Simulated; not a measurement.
# ZnCo (P-6m2): single point from an input typed as a dict

Wanted for ZnCo (P-6m2): a single point from an input typed as a dict.

Computed with an electronic-structure code, driven from Python. Level of theory: DFT LDA, plane waves, PAW.

**1. The structure**

Symmetry: P-6m2, No. 187, hexagonal system. Conventional cell: a = 2.607 Å, b = 2.607 Å, c = 4.172 Å, α = 90.00°, β = 90.00°, γ = 120.00°. Around Zn (site symmetry -6m2) lie 6 Co at 2.57 Å and 6 Zn at 2.61 Å. Co (site symmetry -6m2) has 6 Zn at 2.57 Å and 6 Co at 2.61 Å as nearest neighbours.

The script holds or builds the structure itself.

**2. Script**

deck_znco.py reads:

```python
"""ZnCo from an input typed as a mapping."""

import logging
import sys

import dft

logging.basicConfig(stream=sys.stdout, format="%(levelname)s %(message)s")
logger = logging.getLogger("calc")
logger.setLevel(logging.INFO)

settings = {
    "crystal": {
        "lattice": [[2.607224, 0.0, 0.0], [-1.303612, 2.257922, 0.0], [0.0, 0.0, 4.171683]],
        "atoms": [
            {"symbol": "Zn", "position": [0.666667, 0.333333, 0.0]},
            {"symbol": "Co", "position": [0.0, 0.0, 0.5], "spin": 3.2},
        ],
    },
    "magnetization": {"spin_polarized": True},
    "kpoints": {"mp_grid": {"grid": [10, 10, 6]}},
    "hamiltonian": {"xc": "lda"},
    "scf": {
        "occupations": {"method": "cold", "width": 0.005},
        "mixing": {"preconditioner": "ldos"},
    },
    "output": {"stress": True, "eigenvalues": True},
    "basis": {"xc_grid": 2},
}

outcome = dft.Session.from_dict(settings).plan().execute()
summary = outcome.report

logger.info(f"free energy      {summary['free_energy_ev']:.5f} eV")
logger.info(f"per atom         {summary['free_energy_ev'] / len(outcome.lattice.sites):.5f} eV")
logger.info(f"SCF iterations   {summary['n_iterations']}  (converged: {summary['converged']})")

fermi = summary["fermi_energy_ev"]
logger.info("levels less the Fermi level (eV) at the first k-points")
for k, levels in list(zip(summary["kpoints_frac"], summary["eigenvalues_ev"]))[:4]:
    logger.info("k = ({:.3f}, {:.3f}, {:.3f})".format(*k))
    print("   ", " ".join(f"{e - fermi:.3f}" for e in levels))

edges = summary.get("band_edges_ev")
if edges:
    logger.info(f"band edges on the mesh: {edges[0]:.3f} and {edges[1]:.3f} eV, gap {edges[1] - edges[0]:.3f} eV")
else:
    print("no band edges reported (a metal, or a gap too narrow for this smearing); Fermi level", round(summary["fermi_energy_ev"], 3), "eV")

print("site moments (muB):", [round(m, 2) for m in summary["site_moments_mub"]])
print("electrons up, down:", [round(n, 3) for n in summary["spin_occupation_sums"]])
```

**3. The run**

Run with:

```
python deck_znco.py
```

Log:

```text
DeckWarning: the atoms were moved onto the symmetric positions of the space group found under crystal.symmetry.tolerance 1.0e-5 (fractional; no operation is sought that the atoms, as they stand in a round, miss by more than twice it, and no atom is moved by as much as it), and the run uses the moved positions. Before a round's move an operation carried an atom to 1.30e-6 Å from where it should [...]
DeckWarning: basis.ecutwfc = 420 eV, auto-derived from the records' recommended cutoffs: set by Zn (normal level)
DeckWarning: where an SCF of this run starts from atoms to list the orders of its open shells, Co (site 1, from 0) starts with 3.00 μB on its 3d shell, in the place of the 3.20 μB that the deck gives it: its open shells can hold no more by Hund's first rule. To start from spheres of the given moment, type scf.initial_density.shell_occupations: []
INFO free energy      -8308.88931 eV
INFO per atom         -4154.44466 eV
INFO SCF iterations   14  (converged: True)
INFO levels less the Fermi level (eV) at the first k-points
INFO k = (0.000, 0.000, 0.000)
    -94.749 -58.381 -58.359 -58.359 -10.169 -7.910 -7.405 -7.405 -6.844 -6.844 -3.442 -1.988 -1.988 -1.521 -1.137 -1.137 3.231 19.166 19.166 19.895 21.319
INFO k = (0.000, 0.000, 0.167)
    -94.749 -58.382 -58.359 -58.359 -9.955 -7.865 -7.408 -7.408 -6.845 -6.845 -3.994 -2.141 -1.977 -1.977 -1.141 -1.141 4.833 19.338 19.338 19.930 20.293
INFO k = (0.000, 0.000, 0.333)
    -94.749 -58.382 -58.359 -58.359 -9.423 -7.663 -7.415 -7.415 -6.848 -6.848 -5.517 -2.505 -1.956 -1.956 -1.149 -1.149 8.035 16.050 19.715 19.715 20.109
INFO k = (0.000, 0.000, -0.500)
    -94.749 -58.382 -58.359 -58.359 -9.082 -7.418 -7.418 -7.075 -6.849 -6.849 -6.808 -2.574 -1.944 -1.944 -1.154 -1.154 11.438 12.306 19.919 19.919 20.383
no band edges reported (a metal, or a gap too narrow for this smearing); Fermi level 14.528 eV
site moments (muB): [-0.03, 1.41]
electrons up, down: [15.16, 13.84]
```

(Warnings from the package without file and line, shortened, repeats left out.)

Wall time 11 s (1 thread of Arm Neoverse V1, shared host); peak memory 0.4 GiB.

Lines on the test bed's own set-up are left out of the output.

**4. What the engine kept of the run**

The report of the run holds:

```
                                    item        value
                       SCF cycles in all           14
                         k-points solved           56
                             plane waves          487
                                   bands           21
                       valence electrons           29
                        free energy (eV)  -8308.88931
                        Fermi level (eV)       14.528
pressure (GPa; positive when compressed)       -14.04
```

**5. Again, from the shell**

The engine's input of that run, saved to a file, gives the whole log.

input.yaml reads:

```yaml
crystal:
  lattice:
    - [2.607224, 0.0, 0.0]
    - [-1.303612, 2.257922, 0.0]
    - [0.0, 0.0, 4.171683]
  atoms:
    - { symbol: Zn, position: [0.666667, 0.333333, 0.0] }
    - { symbol: Co, position: [0.0, 0.0, 0.5], spin: 3.2 }
magnetization:
  spin_polarized: true
kpoints:
  mp_grid: { grid: [10, 10, 6] }
hamiltonian:
  xc: lda
scf:
  occupations: { method: cold, width: 0.005 }
  mixing: { preconditioner: ldos }
output:
  stress: true
  eigenvalues: true
basis:
  xc_grid: 2
```

Run with:

```
dft run input.yaml --threads 1 --pin off --max-ram 3072MiB --backend cpu --events-out ev --progress --plain --runs-dir out
```

Log:

```text
Warning: the atoms were moved onto the symmetric positions of the space group found under crystal.symmetry.tolerance 1.0e-5 (fractional; no operation is sought that the atoms, as they stand in a round, miss by more than twice it, and no atom is moved by as much as it), and the run uses the moved positions. Before a round's move an operation carried an atom to 1.30e-6 Å from where it should land, the largest such distance. Atom 0 (counting from 0) moved farthest, by 1.51e-6 Å; the longest move in fractions of the cell, of whichever atom, is 0.04 of the tolerance, in 1 round. To run the atoms as typed, lower crystal.symmetry.tolerance until the operations that they miss are no longer found, or set crystal.symmetry.detect: false (a key that needs symmetry detection or time reversal refuses this as the deck is read). The positions used, in the order of the run's atom list: position: [0.6666666666666666, 0.33333333333333337, 0.0]; position: [-2.7755575615628914e-17, 1.850372590034581e-17, 0.5]; The lattice was moved too: crystal.lattice keeps the space group found at crystal.symmetry.tolerance 1.0e-5 only nearly: the operation that it misses by the most changes a squared length by the fraction 1.67e-7. The run uses the lattice that is a stretch of the typed one, with no rotation, onto the one that keeps every operation to a double's rounding (on a very oblique basis the stretch itself rounds by more); the deck's lattice vector that moved farthest moved by 1.25e-7 Å. To run the lattice as typed, set crystal.symmetry.tolerance under 1.66e-7, the least fraction by which an operation that the lattice misses changes a squared length (the same key also sets how far an atom may lie from its image, so lowering it can lose operations that the atoms keep only within it), or set crystal.symmetry.detect: false, as for the atoms. crystal.lattice made exact, in Å and degrees: [[2.6072238745091814, 0.0, 0.0], [-1.3036119372545907, 2.257922108678242, 0.0], [0.0, 0.0, 4.171683]]. Pasted over the deck's crystal.lattice, beside positions in fractional coordinates, it runs the same cell (given as lengths and angles, that cell in the form's own orientation, a rigid turn of the misfit's size from the one run here, for which a checkpoint.post_process_only pass over this run's state can be refused: where this run relaxes nothing, give such a pass this deck's own crystal.lattice, as typed; behind a relaxation, as crystal.lattice, the state's own cell, identity.cell in its checkpoint.json), and a matrix so pasted ends this notice, except on a very skew basis of the lattice, where the rounding of the pasted numbers themselves can read as a misfit: the cell is then moved again, and that move is told again. The lattice as run is in this notice's lattice.as_run_ang field (Run.prep()["deck_notices"] in Python, the deck_notice line of an events file, deck_notices of dft run --dry-run=json, or deck_notices in record.json in the deck's checkpoint.write directory).
Warning: where an SCF of this run starts from atoms to list the orders of its open shells, Co (site 1, from 0) starts with 3.00 μB on its 3d shell, in the place of the 3.20 μB that the deck gives it: its open shells can hold no more by Hund's first rule. To start from spheres of the given moment, type scf.initial_density.shell_occupations: []
Warning: RAYON_NUM_THREADS=1 ignored (pool sized by the plan → 1); use --threads N
Engine: dft, aarch64-unknown-linux-gnu
Pseudopotentials: kind: paw
Pseudopotential: Zn, paw, valence charge 12, recommended cutoff 420 eV (normal), Zn.paw
Pseudopotential: Co, paw, valence charge 17, recommended cutoff 420 eV (normal), Co.paw
Functional definition: SPW92
  exchange = slater_x
  correlation = pw_c
Crystal: 2 atoms, lattice volume = 24.558 Å³
Basis set: ecut = 420 eV, 487 PW (Γ), exchange–correlation on 36×36×60 points (8 copies of the dense FFT grid, shifted against one another)
Bands: 21, of which v1, the nominal top of the filled ones, is band 15 counted from 1 (14 counted from 0)
Symmetry: 12 space group operations
Space group: P-6m2 (ITA 187), of the structure as read, at distance tolerance 2.9e-5 Å
Magnetic group: BNS 187.209 (UNI 1439), of the structure as read, at distance tolerance 2.9e-5 Å
k-points: 56 of 600 (time reversal used)
Non-local potential: Zn, projectors of the file, l = 0: 2, l = 1: 2, l = 2: 3, l = 3: 1
Non-local potential: Co, projectors of the file, l = 0: 3, l = 1: 2, l = 2: 3, l = 3: 1
PAW form: soft (Blöchl's): semilocal exchange-correlation on the pseudo side does not see the compensation charge
PAW frozen core: Zn, regenerated for the run's functional, and the local potential with it (the file was generated under x = pbe(κ = 0.804, μ = 0.2195149727645171), c = pbe(β = 0.06672455060314922))
PAW frozen core: Co, regenerated for the run's functional, and the local potential with it (the file was generated under x = pbe(κ = 0.804, μ = 0.2195149727645171), c = pbe(β = 0.06672455060314922))
PAW one-centre angular grid: Zn, 590 points (default); XC on 64 Gauss nodes
PAW one-centre angular grid: Co, 590 points (default); XC on 64 Gauss nodes
Initial density: superposition of atomic densities (chi_scale 0.1, normalization cell)
Starting moments: Σ|m| = 3.2 μB on 1 of 2 sites
Initial wavefunctions: pseudopotential atomic-orbital guess
Functional: x = slater, c = lda
spin=Collinear: LDOS preconditioning applied to the charge; magnetization (m = ρ↑ − ρ↓) channel mixes plain (no charge-response kernel on spin).
SCF iter   1: F=—  HF=-8308.851834 eV  |F-HF|=—  |Δ(HF+E_count)|=         —  Δρ=1.29e-1 (↑1.29e-1 ↓1.01e-1)  dr2=2.19e0  dr2_m=2.54e0  M=1.590 μB ∫|m|=1.706 μB  β_m=0.30  ethr=3.10e-3  ⟨swp⟩=5.6  Hψ=9940  notcnv=0
Mixer restart at iter 1: flushing history
SCF iter   2: F=—  HF=-8308.342386 eV  |F-HF|=—  |Δ(HF+E_count)|=   5.09e-1  Δρ=8.83e-2 (↑6.75e-2 ↓8.83e-2)  dr2=5.03e-1  dr2_m=1.33e0  M=1.550 μB ∫|m|=1.676 μB  β_m=0.50  ethr=3.10e-3  ⟨swp⟩=2.3  Hψ=4643  notcnv=0  defer=192
SCF iter   3: F=—  HF=-8309.002609 eV  |F-HF|=—  |Δ(HF+E_count)|=   6.60e-1  Δρ=5.23e-2 (↑5.23e-2 ↓2.00e-2)  dr2=4.78e-1  dr2_m=1.41e-1  M=1.530 μB ∫|m|=1.674 μB  β_m=0.46  ethr=1.73e-3  ⟨swp⟩=2.9  Hψ=5185  notcnv=0  defer=190
SCF iter   4: F=—  HF=-8308.874779 eV  |F-HF|=—  |Δ(HF+E_count)|=   1.28e-1  Δρ=1.70e-2 (↑1.70e-2 ↓1.59e-2)  dr2=1.28e-2  dr2_m=5.84e-2  M=1.360 μB ∫|m|=1.559 μB  β_m=0.73  ethr=1.65e-3  ⟨swp⟩=2.6  Hψ=4720  notcnv=0  defer=190
SCF iter   5: F=—  HF=-8308.885713 eV  |F-HF|=—  |Δ(HF+E_count)|=   1.09e-2  Δρ=1.78e-2 (↑1.65e-2 ↓1.78e-2)  dr2=1.80e-2  dr2_m=5.93e-2  M=1.320 μB ∫|m|=1.514 μB  β_m=0.73  ethr=4.40e-5  ⟨swp⟩=3.0  Hψ=4786  notcnv=0  defer=191
SCF iter   6: F=—  HF=-8308.889601 eV  |F-HF|=—  |Δ(HF+E_count)|=   3.89e-3  Δρ=1.68e-3 (↑1.68e-3 ↓1.30e-3)  dr2=1.08e-3  dr2_m=4.47e-5  M=1.320 μB ∫|m|=1.516 μB  β_m=0.64  ethr=4.40e-5  ⟨swp⟩=2.9  Hψ=5155  notcnv=0  defer=191
SCF iter   7: F=—  HF=-8308.889296 eV  |F-HF|=—  |Δ(HF+E_count)|=   3.05e-4  Δρ=1.37e-3 (↑1.37e-3 ↓1.32e-3)  dr2=2.04e-5  dr2_m=3.99e-4  M=1.320 μB ∫|m|=1.516 μB  β_m=0.67  ethr=3.74e-6  ⟨swp⟩=2.1  Hψ=4099  notcnv=0  defer=191
SCF iter   8: F=—  HF=-8308.889326 eV  |F-HF|=—  |Δ(HF+E_count)|=   2.91e-5  Δρ=2.71e-4 (↑9.61e-5 ↓2.71e-4)  dr2=1.64e-5  dr2_m=3.70e-6  M=1.320 μB ∫|m|=1.515 μB  β_m=0.75  ethr=7.02e-8  ⟨swp⟩=2.0  Hψ=4268  notcnv=0  defer=191
SCF iter   9: F=—  HF=-8308.889315 eV  |F-HF|=—  |Δ(HF+E_count)|=         —  Δρ=1.54e-4 (↑7.26e-5 ↓1.54e-4)  dr2=8.16e-6  dr2_m=5.73e-7  M=1.320 μB ∫|m|=1.515 μB  β_m=0.75  ethr=5.65e-8  ⟨swp⟩=1.2  Hψ=2400  notcnv=0  defer=191
Mixer restart at iter 9: flushing history
iteration 9: the input's own smearing fills from here on; a Gaussian of 0.005 eV has filled iterations ahead of it
SCF iter  10: F=—  HF=-8308.889315 eV  |F-HF|=—  |Δ(HF+E_count)|=   8.27e-8  S|Δr|=    0.00e0  Δρ=6.86e-5 (↑6.86e-5 ↓5.33e-5)  dr2=2.26e-6  dr2_m=3.87e-8  M=1.320 μB ∫|m|=1.514 μB  β_m=0.62  ethr=2.81e-8  ⟨swp⟩=2.5  Hψ=3259  notcnv=0  defer=191
SCF iter  11: F=—  HF=-8308.889315 eV  |F-HF|=—  |Δ(HF+E_count)|=   6.67e-7  S|Δr|=    0.00e0  Δρ=4.92e-5 (↑3.99e-5 ↓4.92e-5)  dr2=1.58e-6  dr2_m=1.02e-8  M=1.320 μB ∫|m|=1.514 μB  β_m=0.56  ethr=7.79e-9  ⟨swp⟩=2.0  Hψ=3624  notcnv=0  defer=191
SCF iter  12: F=—  HF=-8308.889315 eV  |F-HF|=—  |Δ(HF+E_count)|=   7.55e-8  S|Δr|=    0.00e0  Δρ=4.20e-5 (↑3.83e-5 ↓4.20e-5)  dr2=1.22e-6  dr2_m=2.02e-9  M=1.320 μB ∫|m|=1.514 μB  β_m=0.42  ethr=5.45e-9  ⟨swp⟩=1.0  Hψ=2161  notcnv=0  defer=191
SCF iter  13: F=—  HF=-8308.889314 eV  |F-HF|=—  |Δ(HF+E_count)|=   1.09e-7  S|Δr|=    0.00e0  Δρ=2.18e-5 (↑2.18e-5 ↓1.48e-5)  dr2=2.91e-7  dr2_m=3.23e-9  M=1.320 μB ∫|m|=1.514 μB  β_m=0.48  ethr=4.20e-9  ⟨swp⟩=1.0  Hψ=2161  notcnv=0  defer=191
SCF iter  14: F=-8308.889314 eV  HF=-8308.889314 eV  |F-HF|=5.78e-9  |Δ(HF+E_count)|=   3.87e-8  S|Δr|=    0.00e0  Δρ=3.66e-6 (↑3.66e-6 ↓2.06e-6)  dr2=7.16e-9  dr2_m=2.41e-10  M=1.320 μB ∫|m|=1.514 μB  ethr=3.45e-10  ⟨swp⟩=9.4  Hψ=9723  notcnv=0
SCF 1 converged in 14 iterations: F = -8308.889314 eV  dr2 = 7.16e-9
this state was not tested for a lower state beside it, because cold or Methfessel-Paxton smearing, or corrected tetrahedra, fill the levels in a way that the test cannot read (fill_not_monotonic; see scf.lower_state_search)
SCF converged after 14 iterations
Magnetization: 1.3200 μB (15.1600 up, 13.8400 down)
Absolute magnetization: 1.5152 μB (∫|ρ↑−ρ↓|, with the PAW one-centre terms)
Spin contamination: 0.0369 ħ² per cell (⟨S²⟩ above its minimum at these occupations)
Per-site moments (μB) at R_I (Å): [(-0.028588399132032493, 1.0610640948394243), (1.4110609044782654, 1.0610640948394243)]
Free energy (F): -8308.889314 eV
Harris-Foulkes:  -8308.889314 eV  (|F-HF|=5.78e-9)
Internal energy: -8308.889306 eV  (E = F + TS)
E sigma→0 (E₀):  -8308.889311 eV
Entropy (-TS):   -0.000009 eV (-0.004 meV/atom)
Fermi energy:    14.528043 eV
--- Per-component energies (eV) ---
  E_band       = -212.391175
  E_kinetic    = 584.597133
  E_local      = -4541.144946  (includes V_loc(G=0)·N_el)
  E_nonlocal   = 1074.219215
  E_hartree    = 1905.071579
  E_xc         = -293.617782
  E_vxc        = -258.633498  (∫ρ·V_xc dr)
  E_paw        = -3205.467088  (= ΣΔE_a)
  E_vpaw       = -881.577152  (= ΣTr[D̂ρ^β])
  E_aug_tail   = -0.000322  (compensation charges beyond the density's cutoff)
  E_ewald      = -3834.522488
  E_core_change = 1.975392  (= ΣΔE_core)
  E_smearing   = -0.000009  (= −TS)
  E_closure    = -0.000000  (closes the sum)
  Σ components = -8308.889314   (vs F -8308.889314, Δ=0.00e0)
--- Stress (GPa, compression-positive) ---
      -13.862604       0.000000       0.000000
        0.000000     -13.862604       0.000000
        0.000000       0.000000     -14.396907
  P = ⅓ Tr σ = -14.0407 GPa (-140.407 kbar)
--- Band table (eV; the first three rows and the last of 112) ---
  k-point 0 ↑: bands = ["-80.2210", "-43.8534", "-43.8307", "-43.8307", "4.3587", "6.6185", "7.1231", "7.1231", "7.6839", "7.6839", "11.0859", "12.5402", "12.5402", "13.0070", "13.3910", "13.3910", "17.7588", "33.6942", "33.6942", "34.4229", "35.8471"]
  k-point 1 ↑: bands = ["-80.2210", "-43.8535", "-43.8307", "-43.8307", "4.5731", "6.6630", "7.1197", "7.1197", "7.6828", "7.6828", "10.5337", "12.3869", "12.5506", "12.5506", "13.3873", "13.3873", "19.3608", "33.8664", "33.8664", "34.4583", "34.8210"]
  k-point 2 ↑: bands = ["-80.2210", "-43.8537", "-43.8307", "-43.8307", "5.1051", "6.8650", "7.1132", "7.1132", "7.6802", "7.6802", "9.0112", "12.0228", "12.5725", "12.5725", "13.3789", "13.3789", "22.5627", "30.5778", "34.2435", "34.2435", "34.6370"]
  k-point 55 ↓: bands = ["-78.5739", "-42.3415", "-42.3315", "-42.3109", "6.9170", "6.9526", "7.1576", "7.2313", "7.4550", "12.2364", "12.7615", "13.1291", "13.3531", "14.3328", "15.7172", "18.4224", "18.9417", "19.8758", "21.3532", "22.2860", "32.5121"]
```

Wall time 11 s (1 thread of Arm Neoverse V1, shared host); peak memory 0.34 GiB.

Script and command line differ by 0.000 meV in the energy.

**6. Results**

| quantity | value |
| --- | --- |
| free energy | -8308.8893 eV (-4154.4447 eV/atom) |
| gap on the mesh | none |
| pressure | -14.04 GPa |
| moment, net / absolute | 1.32 / 1.52 μB per cell |

In words: Filled and empty levels meet on the mesh: no gap at this level. The pressure of -14.0 GPa means that the cell would shrink if relaxed at this level. Reading the output:
- Other magnetic orders than the one started from may lie lower.
- The levels shown are those of the first spin channel.
- For a metal this k-point mesh is coarse: on a finer one energies can move by several to tens of meV an atom and pressures by half a GPa or more, differences at one mesh by less.
- An absolute Fermi energy rests on an arbitrary zero of the periodic potential and has no direct meaning.
- At these settings the cell as given stands under about -14 GPa, so it isn't at this functional's equilibrium volume.
- The structure comes from a database of computed cells and needn't be a stable or known phase.
- Levels are Kohn-Sham eigenvalues on this mesh.
